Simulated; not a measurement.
**Ti: stress in a strained cell**

Ti is deformed so: equal xx and yy strain of -2 %. What stress and forces result, by LAPW, PAW and all-electron datasets made for the crystal?

Program: an electronic-structure code. Level of theory: DFT LDA, scalar-relativistic. These are calculated values, not measurements.

## 1. The structure to begin with

Symmetry: Fm-3m, No. 225, cubic system. The conventional cell has a = 4.060 Å, b = 4.060 Å, c = 4.060 Å, α = 90.00°, β = 90.00°, γ = 90.00°. Ti (site symmetry m-3m) is surrounded by 12 Ti at 2.87 Å.

As a file:

```
CELL_PARAMETERS angstrom
0.00000 2.03000 2.03000
2.03000 0.00000 2.03000
2.03000 2.03000 0.00000
ATOMIC_POSITIONS crystal
Ti 0.00000 0.00000 0.00000
```

## 2. The deformed structure

Space group Fm-3m before, I4/mmm after.

## 3. All-electron LAPW

Input file input.yaml:

```yaml
crystal:
  lattice:
    - [0.0, 1.9894, 2.03]
    - [1.9894, 0.0, 2.03]
    - [1.9894, 1.9894, 0.0]
  atoms:
    - { symbol: Ti, position: [0.0, 0.0, 0.0] }
kpoints:
  mp_grid: { grid: [14, 14, 14] }
  band_path:
    path:
      - [0.0, 0.0, 0.0]
      - [0.0, 0.5, 0.5]
      - [0.25, 0.75, 0.5]
      - [0.0, 0.5, 0.0]
      - [0.0, 0.0, 0.0]
      - [0.5, 0.5, 0.0]
      - [0.37005, 0.62995, 0.0]
      - [-0.37005, 0.37005, 0.0]
      - [0.0, 0.0, 0.0]
    npoints: 5
scf:
  occupations: { method: fermi_dirac, width: 0.05 }
hamiltonian:
  xc: lda
  pseudopotentials: { kind: all_electron, lapw: { basis_error: 0.00025 } }
output:
  forces: true
  stress: true
  eigenvalues: true
```

Started as:

```sh
$ dft run input.yaml --threads 1 --pin off --max-ram 3072MiB --backend cpu --events-out ev --progress --plain --runs-dir out
```

Standard output, shortened:

```text
LAPW: plane waves up to 8.412 Å⁻¹, error target 2.5e-4 eV per atom; small_component_spin mean_spin; Ti in spheres of 1.407 Å, 12 of its electrons in bands, Dirac shells []
[...]
Pseudopotentials: kind: all_electron
Pseudopotential: Ti, LAPW, valence charge 12, Koelling and Harmon's equation, gaussian nucleus
Functional definition: SPW92
[...]
Crystal: 1 atoms, lattice volume = 16.068 Å³
Basis set: ecut = 269.60126405188925 eV, 169 PW (Γ), exchange–correlation at level 2
Bands: 10, of which v1, the nominal top of the filled ones, is band 6 counted from 1 (5 counted from 0)
Symmetry: 16 space group operations
Space group: I4/mmm (ITA 139), of the structure as read, at distance tolerance 2.5e-5 Å
k-points: 244 of 2744
[...]
SCF iter   1: F=—  HF=-23184.165380 eV  |F-HF|=—  |Δ(HF+E_count)|=         —  Δρ=2.06e-2  dr2=4.13e-2  ethr=3.38e-4  ⟨swp⟩=2.9  Hψ=18284  notcnv=0
[...]
the basis was enlarged: its passes take 243.8 KiB over the memory plan, 1 of 1 planned eigensolver slots
[...]
SCF iter   6: F=-23184.019030 eV  HF=-23184.019030 eV  |F-HF|=1.38e-9  |Δ(HF+E_count)|=   1.69e-7  Δρ=2.61e-6  dr2=7.43e-10  ethr=6.20e-10  ⟨swp⟩=2.5  Hψ=7306  notcnv=0
[...]
NSCF: frozen V_eff on 41 k-points
SCF converged after 6 iterations
Free energy (F): -23184.019030 eV
[...]
E sigma→0 (E₀):  -23184.012006 eV
Entropy (-TS):   -0.014048 eV (-14.048 meV/atom)
Fermi energy:    14.662744 eV
[...]
--- Forces (eV/Å), atoms counted from 1 ---
  atom   1  Ti    -0.00000000     0.00000000     0.00000000
[...]
--- Stress (GPa, compression-positive) ---
       -0.151788       0.000000       0.000000
        0.000000      -0.151788       0.000000
        0.000000       0.000000      -0.683781
  P = ⅓ Tr σ = -0.3291 GPa (-3.291 kbar)
--- Band table (eV; the first three rows and the last of 244) ---
  k-point 0: bands = ["-41.2947", "-17.3632", "-17.3592", "-17.3592", "8.5046", "15.4463", "15.6249", "15.6249", "17.2524", "17.4617"]
[...]
```

Wall time 11 s (1 thread of Arm Neoverse V2, shared host); peak memory 0.36 GiB.

Read from it: pressure -0.33 GPa; no gap.

## 4. PAW on the default files

Input file input.yaml:

```yaml
crystal:
  lattice:
    - [0.0, 1.9894, 2.03]
    - [1.9894, 0.0, 2.03]
    - [1.9894, 1.9894, 0.0]
  atoms:
    - { symbol: Ti, position: [0.0, 0.0, 0.0] }
kpoints:
  mp_grid: { grid: [14, 14, 14] }
scf:
  occupations: { method: fermi_dirac, width: 0.05 }
hamiltonian:
  xc: lda
  pseudopotentials: { kind: paw }
output:
  forces: true
  stress: true
  eigenvalues: true
  efg: { contact_densities: true }
```

Started as:

```sh
$ dft run input.yaml --threads 1 --pin off --max-ram 3072MiB --backend cpu --events-out ev --progress --plain --runs-dir out
```

Standard output, shortened:

```text
[...]
Pseudopotentials: kind: paw
Pseudopotential: Ti, paw, valence charge 12, recommended cutoff 420 eV (normal)
[... 1 set-up line as earlier in the session ...]
[...]
Crystal: 1 atoms, lattice volume = 16.068 Å³
Basis set: ecut = 420 eV, 331 PW (Γ)
Bands: 10, of which v1, the nominal top of the filled ones, is band 6 counted from 1 (5 counted from 0)
[... 2 set-up lines as earlier in the session ...]
k-points: 244 of 2744
[...]
SCF iter   1: F=—  HF=-2450.255977 eV  |F-HF|=—  |Δ(HF+E_count)|=         —  Δρ=6.22e-3  dr2=2.10e-3  ethr=1.77e-3  ⟨swp⟩=4.5  Hψ=13024  notcnv=0
[...]
SCF iter   6: F=-2450.255679 eV  HF=-2450.255679 eV  |F-HF|=3.18e-12  |Δ(HF+E_count)|=  4.65e-10  Δρ=4.36e-7  dr2=7.58e-12  ethr=1.36e-11  ⟨swp⟩=1.5  Hψ=6340  notcnv=0
[...]
SCF converged after 6 iterations
Free energy (F): -2450.255679 eV
[...]
E sigma→0 (E₀):  -2450.248651 eV
Entropy (-TS):   -0.014056 eV (-14.056 meV/atom)
Fermi energy:    14.210064 eV
[...]
--- Forces (eV/Å), atoms counted from 1 ---
  atom   1  Ti     0.00000000     0.00000000    -0.00000000
[...]
--- Stress (GPa, compression-positive) ---
       -0.162727       0.000000       0.000000
        0.000000      -0.162727       0.000000
        0.000000       0.000000      -0.694560
  P = ⅓ Tr σ = -0.3400 GPa (-3.400 kbar)
--- PAW observables at the nuclei: V_zz in 10²¹ V/m², potentials from the cell's mean, atoms counted from 1 ---
  atom   1  Ti V_zz =    -0.271973   η = 0.0000   by run symmetry: allowed
            electrostatic potential = -2532.593870 V   contact ρ = 56426.929099 e/Å³
--- Band table (eV; the first three rows and the last of 244) ---
  k-point 0: bands = ["-41.7582", "-17.8236", "-17.8196", "-17.8196", "8.0517", "14.9930", "15.1715", "15.1715", "16.7979", "17.0071"]
[...]
```

Wall time 2.4 s (1 thread of Arm Neoverse V2, shared host); peak memory 0.34 GiB.

In short: pressure -0.34 GPa; no gap; Vzz Ti -0.27 (η = 0.00) (10²¹ V/m²).

## 5. Datasets made for this crystal

input.yaml: that of step 4 with these lines changed.

```diff
@@ -13,3 +13,3 @@
   xc: lda
-  pseudopotentials: { kind: paw }
+  pseudopotentials: { kind: all_electron, datasets: crystal }
 output:
```

Started as:

```sh
$ dft run input.yaml --threads 1 --pin off --max-ram 3072MiB --backend cpu --events-out ev --progress --plain --runs-dir out
```

Standard output, shortened:

```text
[...]
band count auto-derived: 7 (N_el = 4.0; filled up to band 2; 6 by the electrons, moments and atoms)
[...]
[... 1 set-up line as earlier in the session ...]
Pseudopotential: Ti, paw, valence charge 12, recommended cutoff 280 eV (normal), Koelling and Harmon's equation, gaussian nucleus
[... 1 set-up line as earlier in the session ...]
[...]
Crystal: 1 atoms, lattice volume = 16.068 Å³
Basis set: ecut = 280 eV, 169 PW (Γ)
Bands: 7, of which v1, the nominal top of the filled ones, is band 2 counted from 1 (1 counted from 0)
[... 2 set-up lines as earlier in the session ...]
k-points: 244 of 2744
[...]
SCF iter   1: F=—  HF=-23184.256779 eV  |F-HF|=—  |Δ(HF+E_count)|=         —  Δρ=5.90e-2  dr2=5.55e-1  ethr=1.39e-2  ⟨swp⟩=2.1  Hψ=10672  notcnv=0
[...]
Fermi energy:    14.662710 eV
[...]
  The terms above E_closure are by the made datasets' own strengths, without shells solved beside the bands.
--- Forces (eV/Å), atoms counted from 1 ---
  atom   1  Ti     0.00000000     0.00000000     0.00000000
[...]
--- Stress (GPa, compression-positive) ---
       -0.149777       0.000000       0.000000
        0.000000      -0.149777       0.000000
        0.000000       0.000000      -0.681901
  P = ⅓ Tr σ = -0.3272 GPa (-3.272 kbar)
  It holds what live shells' own plane waves past their cutoff add
--- PAW observables at the nuclei: V_zz in 10²¹ V/m², potentials from the cell's mean, atoms counted from 1 ---
  atom   1  Ti V_zz =    -0.273543   η = 0.0000   by run symmetry: allowed
            electrostatic potential = -2529.548151 V   contact ρ = 56473.436990 e/Å³
--- Band table (eV; the first three rows and the last of 244) ---
  k-point 0: bands = ["8.5046", "15.4462", "15.6249", "15.6249", "17.2524"]
[...]
```

Wall time 5.2 s (1 thread of Arm Neoverse V2, shared host); peak memory 0.38 GiB.

Read from it: pressure -0.33 GPa; no gap; Vzz Ti -0.27 (η = 0.00) (10²¹ V/m²).

## 6. Side by side

Stress (GPa, compression positive):

```
          method     xx     yy     zz    yz    xz    xy
            LAPW  -0.15  -0.15  -0.68  0.00  0.00  0.00
             PAW  -0.16  -0.16  -0.69  0.00  0.00  0.00
crystal datasets  -0.15  -0.15  -0.68  0.00  0.00  0.00
```

| method | pressure (GPa) | Vzz Ti (10²¹ V/m²) | SCF cycles, all passes |
| --- | --- | --- | --- |
| LAPW | -0.33 | – | 6 |
| PAW | -0.34 | -0.27 | 6 |
| crystal datasets | -0.33 | -0.27 | 7 |

## 7. Summary of results

```
                                 quantity                                              value
                                 pressure  LAPW -0.33, PAW -0.34, crystal datasets -0.33 GPa
largest shear or deviatoric stress (LAPW)                                           0.35 GPa
```

In words: The largest part of the stress beyond the pressure is 0.35 GPa in size, in the zz component. No run of the undeformed cell stands beside it, so the pressure holds what the given cell had before the change. PAW: stress within 0.01 GPa of LAPW. Crystal datasets: stress within 0.01 GPa of LAPW.
